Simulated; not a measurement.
# BaS2: from bands to localised orbitals, part 3 of 3

Aim: build maximally localised Wannier functions for BaS2 from several sets of trial orbitals, and check spreads and centres, and how well the models interpolate the bands. Plan: PBE, anion s p, 4×4×2; PBE, anion s p, 6×6×4; PBE, anion p, 4×4×2; PBE, cation s and anion p, disentangled, 4×4×2; r2SCAN, anion s p, 4×4×2; r2SCAN, anion p, 4×4×2; r2SCAN, cation s and anion p, disentangled, 4×4×2 (level, trial orbitals, Wannier mesh).

Plane waves, PAW; no spin-orbit coupling unless a run is so named.

### 6 r2SCAN, anion s p, 4×4×2

File input.yaml:

```yaml
crystal:
  lattice:
    - [4.6772493427, -2.3930782505, 0.0001754266]
    - [4.6772493427, 2.3930782505, 0.0001754266]
    - [-4.2983708145, 0.0, 7.9884914016]
  atoms:
    - { symbol: Ba, position: [0.8568499014, 0.1431500986, 0.25] }
    - { symbol: Ba, position: [0.1431500986, 0.8568499014, 0.75] }
    - { symbol: S, position: [0.8082721345, 0.5144962341, 0.0210554081] }
    - { symbol: S, position: [0.4855037659, 0.1917278655, 0.4789445919] }
    - { symbol: S, position: [0.1917278655, 0.4855037659, 0.9789445919] }
    - { symbol: S, position: [0.5144962341, 0.8082721345, 0.5210554081] }
kpoints:
  mp_grid: { grid: [6, 6, 4] }
  band_path:
    path:
      - [[0.0, 0.0, 0.0], [-0.3343884939197, 0.3343884939197, -5.296744083882e-17]]
      - [[-0.6656115060803, -0.3343884939197, -4.291921348528e-16], [-0.5, -0.5, -3.586148189491e-16], [0.0, 0.0, 0.0], [-0.5, -0.5, 0.5], [-0.7068421211087, -0.2931578788913, 0.5]]
      - [[-0.2931578788913, 0.2931578788913, 0.5], [-1.199786701809e-21, -1.199786701809e-21, 0.5], [0.0, 0.0, 0.0]]
      - [[-0.5, -8.353051061993e-17, 0.5], [0.0, 0.0, 0.0], [-0.5, -5.328453426023e-17, -2.145960674264e-16]]
    npoints: 10
hamiltonian:
  xc: r2scan
scf:
  occupations: { method: fixed }
  n_extra_bands: 6
output:
  forces: false
  stress: false
  eigenvalues: true
  wannier:
    kmesh: [4, 4, 2]
    projections: [{ species: S, l: s, shell: 3 }, { species: S, l: p, shell: 3 }]
    minimise: true
    write_hr: true
    conv_tol: 1.0e-08
    max_iter: 3000
```

The run is started by

```bash
> dft run input.yaml --threads 2 --pin off --max-ram 20275MiB --backend cpu --events-out ev --progress --plain --runs-dir out
```

What it wrote (excerpt; [...] marks lines left out):

```text
scf.n_extra_bands = 6 over 22 filled bands (N_el = 44.0): the run solves 28 bands
[...]
Pseudopotentials: kind: paw
Pseudopotential: Ba, paw, valence charge 10, recommended cutoff 500 eV (meta_gga), Ba.paw
Pseudopotential: S, paw, valence charge 6, recommended cutoff 500 eV (meta_gga), S.paw
Functional definition: r2SCAN
[...]
Crystal: 6 atoms, lattice volume = 178.834 Å³
Basis set: ecut = 500 eV, 4553 PW (Γ), exchange–correlation on 160×160×288 points (64 copies of the dense FFT grid, shifted against one another)
[...]
E sigma→0 (E₀):  -15562.218445 eV
Fermi energy:    5.492810 eV
[...]
--- Band table (eV; the first three rows and the last of 47) ---
[... band rows left out ...]
[...]
Wannier search: line search 1 of at most 3000: gauge-dependent spread (as the search counts it) 7.5901715 Å², largest recent change 9.6e-1 Å² and fall left 8.2e-2 Å² against conv_tol 1.0e-8 Å², 0 stops escaped
WARN: <dir> 8 periodic images of 8 elements of H(R) lie 4.88e-4 to 1.95e-3 Å beyond their element's nearest image, near the 9.77e-4 Å window within which an element is shared among its images; whether they share it moves the interpolated H(k) by 2.1e-3 eV (Frobenius norm, root mean square [...]
```

Wall time 27 s (2 threads of AMD EPYC 7R13 (Zen 3), shared host); peak memory 1.2 GiB.

wannier.win names the bands that the functions span: 3-4, 11-22, combinations of 23-29 (counted from 1; 22 are filled). Combinations are drawn from entangled bands, so such a model needn't follow any one band.

The head of wannier.spreads.toml:

```toml
omega_i_ang2 = 32.57731831414185
omega_d_ang2 = 0.0388807801481755
omega_od_ang2 = 4.414960508638247
omega_total_ang2 = 37.03115960292827
least_projectability = 0.4735195710716868
b_vectors_match_mmn = true
n_iter = 23
converged = true
rejected_fitted_steps = 1
```

The functions (centres in Å, on-site energies from the top of the filled bands):

| n | x | y | z | spread (Å²) | on-site (eV) | nearest atoms | distance (Å) |
| --- | --- | --- | --- | --- | --- | --- | --- |
| 1 | 6.539 | -0.725 | 0.464 | 2.499 | -4.727 | S3 | 0.53 |
| 2 | 0.666 | -0.725 | 3.530 | 2.499 | -4.727 | S4 | 0.53 |
| 3 | -1.483 | 0.725 | 7.525 | 2.499 | -4.727 | S5 | 0.53 |
| 4 | 4.390 | 0.725 | 4.458 | 2.499 | -4.727 | S6 | 0.53 |
| 5 | 6.089 | -1.110 | -0.088 | 2.262 | -4.297 | S3 | 0.48 |
| 6 | 5.612 | -0.731 | 0.510 | 2.605 | -3.091 | S3 | 0.59 |
| 7 | 6.117 | -0.292 | -0.176 | 1.892 | -4.093 | S3 | 0.54 |
| 8 | 1.116 | -1.110 | 4.082 | 2.262 | -4.297 | S4 | 0.48 |
| 9 | 1.593 | -0.731 | 3.484 | 2.605 | -3.091 | S4 | 0.59 |
| 10 | 1.088 | -0.292 | 4.170 | 1.892 | -4.093 | S4 | 0.54 |
| 11 | -1.033 | 1.110 | 8.076 | 2.262 | -4.297 | S5 | 0.48 |
| 12 | -0.556 | 0.731 | 7.479 | 2.605 | -3.091 | S5 | 0.59 |
| 13 | -1.061 | 0.292 | 8.164 | 1.892 | -4.093 | S5 | 0.54 |
| 14 | 3.940 | 1.110 | 3.907 | 2.262 | -4.297 | S6 | 0.48 |
| 15 | 3.463 | 0.731 | 4.505 | 2.605 | -3.091 | S6 | 0.59 |
| 16 | 3.968 | 0.292 | 3.819 | 1.892 | -4.093 | S6 | 0.54 |

Along the path each interpolated band stays within 0.01, 0.02, 0.04, 0.02, 0.08, 0.04, 0.02, 0.03, 0.02, 0.02, 0.02, 0.03 and so on, 0.36 at most for the rest, eV of the nearest computed level, from the lowest band up.

### 7 r2SCAN, anion p, 4×4×2

Edit input.yaml of step 6 so:

```diff
@@ -32,3 +32,3 @@
     kmesh: [4, 4, 2]
-    projections: [{ species: S, l: s, shell: 3 }, { species: S, l: p, shell: 3 }]
+    projections: [{ species: S, l: p, shell: 3 }]
     minimise: true
```

The run is started by

```bash
> dft run input.yaml --threads 2 --pin off --max-ram 20275MiB --backend cpu --events-out ev --progress --plain --runs-dir out
```

What it wrote (excerpt; [...] marks lines left out):

```text
scf.n_extra_bands = 6 over 22 filled bands (N_el = 44.0): the run solves 28 bands
[...]
[... 4 set-up lines as earlier in the session ...]
[...]
Crystal: 6 atoms, lattice volume = 178.834 Å³
[...]
SCF converged after 6 iterations
Free energy (F): -15562.218445 eV
[...]
E sigma→0 (E₀):  -15562.218445 eV
Fermi energy:    5.492810 eV
[...]
--- Band table (eV; the first three rows and the last of 47) ---
[... band rows left out ...]
[...]
Wannier search: line search 1 of at most 3000: gauge-dependent spread (as the search counts it) 1.5996858 Å², largest recent change 2.2e-1 Å² and fall left 6.4e-3 Å² against conv_tol 1.0e-8 Å², 0 stops escaped
```

Wall time 24 s (2 threads of AMD EPYC 7R13 (Zen 3), shared host); peak memory 1.2 GiB.

wannier.win names the bands that the functions span: 13-22, combinations of 23-29 (counted from 1; 22 are filled). Combinations are drawn from entangled bands, so such a model needn't follow any one band.

The head of wannier.spreads.toml:

```toml
omega_i_ang2 = 31.167354221181384
omega_d_ang2 = 0.03018081073871998
omega_od_ang2 = 1.4880182360771428
omega_total_ang2 = 32.68555326799725
least_projectability = 0.37676724161766545
b_vectors_match_mmn = true
n_iter = 18
converged = true
rejected_fitted_steps = 0
```

The functions (centres in Å, on-site energies from the top of the filled bands):

| n | x | y | z | spread (Å²) | on-site (eV) | nearest atoms | distance (Å) |
| --- | --- | --- | --- | --- | --- | --- | --- |
| 1 | 6.100 | -0.670 | 0.129 | 2.061 | -1.690 | S3 | 0.05 |
| 2 | 6.002 | -0.711 | 0.236 | 3.942 | -0.314 | S3 | 0.12 |
| 3 | 6.143 | -0.728 | 0.160 | 2.168 | -1.810 | S3 | 0.05 |
| 4 | 1.106 | -0.670 | 3.866 | 2.061 | -1.690 | S4 | 0.05 |
| 5 | 1.203 | -0.711 | 3.758 | 3.942 | -0.314 | S4 | 0.12 |
| 6 | 1.062 | -0.728 | 3.835 | 2.168 | -1.810 | S4 | 0.05 |
| 7 | -1.044 | 0.670 | 7.860 | 2.061 | -1.690 | S5 | 0.05 |
| 8 | -0.946 | 0.711 | 7.752 | 3.942 | -0.314 | S5 | 0.12 |
| 9 | -1.087 | 0.728 | 7.829 | 2.168 | -1.810 | S5 | 0.05 |
| 10 | 3.950 | 0.670 | 4.123 | 2.061 | -1.690 | S6 | 0.05 |
| 11 | 3.853 | 0.711 | 4.231 | 3.942 | -0.314 | S6 | 0.12 |
| 12 | 3.994 | 0.728 | 4.154 | 2.168 | -1.810 | S6 | 0.05 |

Along the path each interpolated band stays within 0.10, 0.05, 0.02, 0.04, 0.02, 0.01, 0.01, 0.01, 0.02, 0.02, 0.29, 0.39 eV of the nearest computed level, from the lowest band up.

### 8 r2SCAN, cation s and anion p, disentangled, 4×4×2

Edit input.yaml of step 7 so:

```diff
@@ -25,3 +25,3 @@
   occupations: { method: fixed }
-  n_extra_bands: 6
+  n_extra_bands: 14
 output:
@@ -32,3 +32,3 @@
     kmesh: [4, 4, 2]
-    projections: [{ species: S, l: p, shell: 3 }]
+    projections: [{ species: Ba, l: s, shell: 6 }, { species: S, l: p, shell: 3 }]
     minimise: true
@@ -37 +37,6 @@
     max_iter: 3000
+    disentanglement: { window: [-4.51, 19.45], frozen_window: [-1.51, 8.25] }
+  write_density: true
+  write_potential: true
+  elf: true
+  volumetric_format: npy
```

The run is started by

```bash
> dft run input.yaml --threads 2 --pin off --max-ram 20275MiB --backend cpu --events-out ev --progress --plain --runs-dir out
```

What it wrote (excerpt; [...] marks lines left out):

```text
scf.n_extra_bands = 14 over 22 filled bands (N_el = 44.0): the run solves 36 bands
[...]
[... 4 set-up lines as earlier in the session ...]
[...]
Crystal: 6 atoms, lattice volume = 178.834 Å³
[...]
SCF converged after 6 iterations
Free energy (F): -15562.218445 eV
[...]
E sigma→0 (E₀):  -15562.218445 eV
Fermi energy:    5.492806 eV
[...]
--- Band table (eV; the first three rows and the last of 47) ---
[...]
Wannier search: line search 1 of at most 3000: gauge-dependent spread (as the search counts it) 21.0920879 Å², largest recent change 1.2e1 Å² and fall left 1.2e1 Å² against conv_tol 1.0e-8 Å², 0 stops escaped
```

Wall time 87 s (2 threads of AMD EPYC 7R13 (Zen 3), shared host); peak memory 1.3 GiB.

The windows are typed on the program's own energy scale, on which the last band filled by count tops at 5.49 eV.

The head of wannier.spreads.toml:

```toml
omega_i_ang2 = 26.838510198677405
omega_d_ang2 = 0.007910512107335687
omega_od_ang2 = 0.5701544486893312
omega_total_ang2 = 27.41657515947407
least_projectability = 7.603902203152735e-12
b_vectors_match_mmn = true
n_iter = 18
converged = true
rejected_fitted_steps = 0
dis_converged = true
dis_n_iter = 494
dis_n_moved = 2
dis_level_miss = 0.00816541042614209
```

The functions (centres in Å, on-site energies from the top of the filled bands):

| n | x | y | z | spread (Å²) | on-site (eV) | nearest atoms | distance (Å) |
| --- | --- | --- | --- | --- | --- | --- | --- |
| 1 | 3.603 | -1.706 | 1.997 | 0.996 | 9.605 | Ba1 | 0.00 |
| 2 | 1.454 | 1.706 | 5.992 | 0.996 | 9.605 | Ba2 | 0.00 |
| 3 | 6.092 | -0.627 | 0.097 | 2.033 | -1.125 | S3 | 0.10 |
| 4 | 6.001 | -0.736 | 0.237 | 2.155 | -0.796 | S3 | 0.12 |
| 5 | 6.150 | -0.727 | 0.161 | 2.167 | -1.808 | S3 | 0.06 |
| 6 | 1.114 | -0.627 | 3.898 | 2.033 | -1.125 | S4 | 0.10 |
| 7 | 1.204 | -0.736 | 3.757 | 2.155 | -0.796 | S4 | 0.12 |
| 8 | 1.055 | -0.727 | 3.833 | 2.167 | -1.808 | S4 | 0.06 |
| 9 | -1.035 | 0.627 | 7.892 | 2.033 | -1.125 | S5 | 0.10 |
| 10 | -0.945 | 0.736 | 7.752 | 2.155 | -0.796 | S5 | 0.12 |
| 11 | -1.094 | 0.727 | 7.828 | 2.167 | -1.808 | S5 | 0.06 |
| 12 | 3.942 | 0.627 | 4.091 | 2.033 | -1.125 | S6 | 0.10 |
| 13 | 3.852 | 0.736 | 4.231 | 2.155 | -0.796 | S6 | 0.12 |
| 14 | 4.001 | 0.727 | 4.155 | 2.167 | -1.808 | S6 | 0.06 |

Along the path each interpolated band stays within 0.03, 0.04, 0.03, 0.02, 0.01, 0.01, 0.01, 0.01, 0.01, 0.01, 0.33, 0.37 and so on, 2.46 at most for the rest, eV of the nearest computed level, from the lowest band up; bands outside the frozen window needn't match, and between the mesh's points a coarse mesh lets the others stray too.

Misses of an eV or more mean that the model does not follow those bands.

The least projectability is 0.00: some state is hardly reached by the trial orbitals.

### 9 All runs side by side

| run | functions | total spread (Å²) | invariant part (Å²) | mean spread (Å²) | largest miss of a band (eV) | time |
| --- | --- | --- | --- | --- | --- | --- |
| PBE, anion s p, 4×4×2 | 16 | 37.927 | 33.369 | 2.370 | 0.38 | 14 s |
| PBE, anion s p, 6×6×4 | 16 | 46.405 | 41.647 | 2.900 | 0.38 | 29 s |
| PBE, anion p, 4×4×2 | 12 | 33.527 | 31.872 | 2.794 | 0.39 | 13 s |
| PBE, cation s and anion p, disentangled, 4×4×2 | 14 | 31.885 | 30.407 | 2.277 | 1.21 | 81 s |
| r2SCAN, anion s p, 4×4×2 | 16 | 37.031 | 32.577 | 2.314 | 0.36 | 27 s |
| r2SCAN, anion p, 4×4×2 | 12 | 32.686 | 31.167 | 2.724 | 0.39 | 24 s |
| r2SCAN, cation s and anion p, disentangled, 4×4×2 | 14 | 27.417 | 26.839 | 1.958 | 2.46 | 87 s |

### 10 What came out

This closing draws on all 3 parts.

| quantity | value |
| --- | --- |
| total spread, PBE, anion s p, 4×4×2 | 37.93 Å² over 16 functions |
| total spread, PBE, anion s p, 6×6×4 | 46.40 Å² over 16 functions |
| total spread, PBE, anion p, 4×4×2 | 33.53 Å² over 12 functions |
| total spread, PBE, cation s and anion p, disentangled, 4×4×2 | 31.88 Å² over 14 functions |
| total spread, r2SCAN, anion s p, 4×4×2 | 37.03 Å² over 16 functions |
| total spread, r2SCAN, anion p, 4×4×2 | 32.69 Å² over 12 functions |
| total spread, r2SCAN, cation s and anion p, disentangled, 4×4×2 | 27.42 Å² over 14 functions |
| centres of the first set | 0.48 to 0.60 Å from the nearest atom |

What this shows: With PBE, anion s p, 4×4×2 the 16 functions move off the atoms, with a mean spread of 2.37 Å²; 88 % of the total is gauge invariant. The total spread goes from 37.93 Å² on 4×4×2 to 46.40 Å² on 6×6×4: finite differences in k understate it on coarse meshes, while the largest miss of a band stays at 0.38 eV. On one set and mesh the functional gives 37.93 (PBE), 37.03 (r2SCAN) Å². The disentangled models miss some band by up to 2.5 eV, which may lie outside their frozen windows.
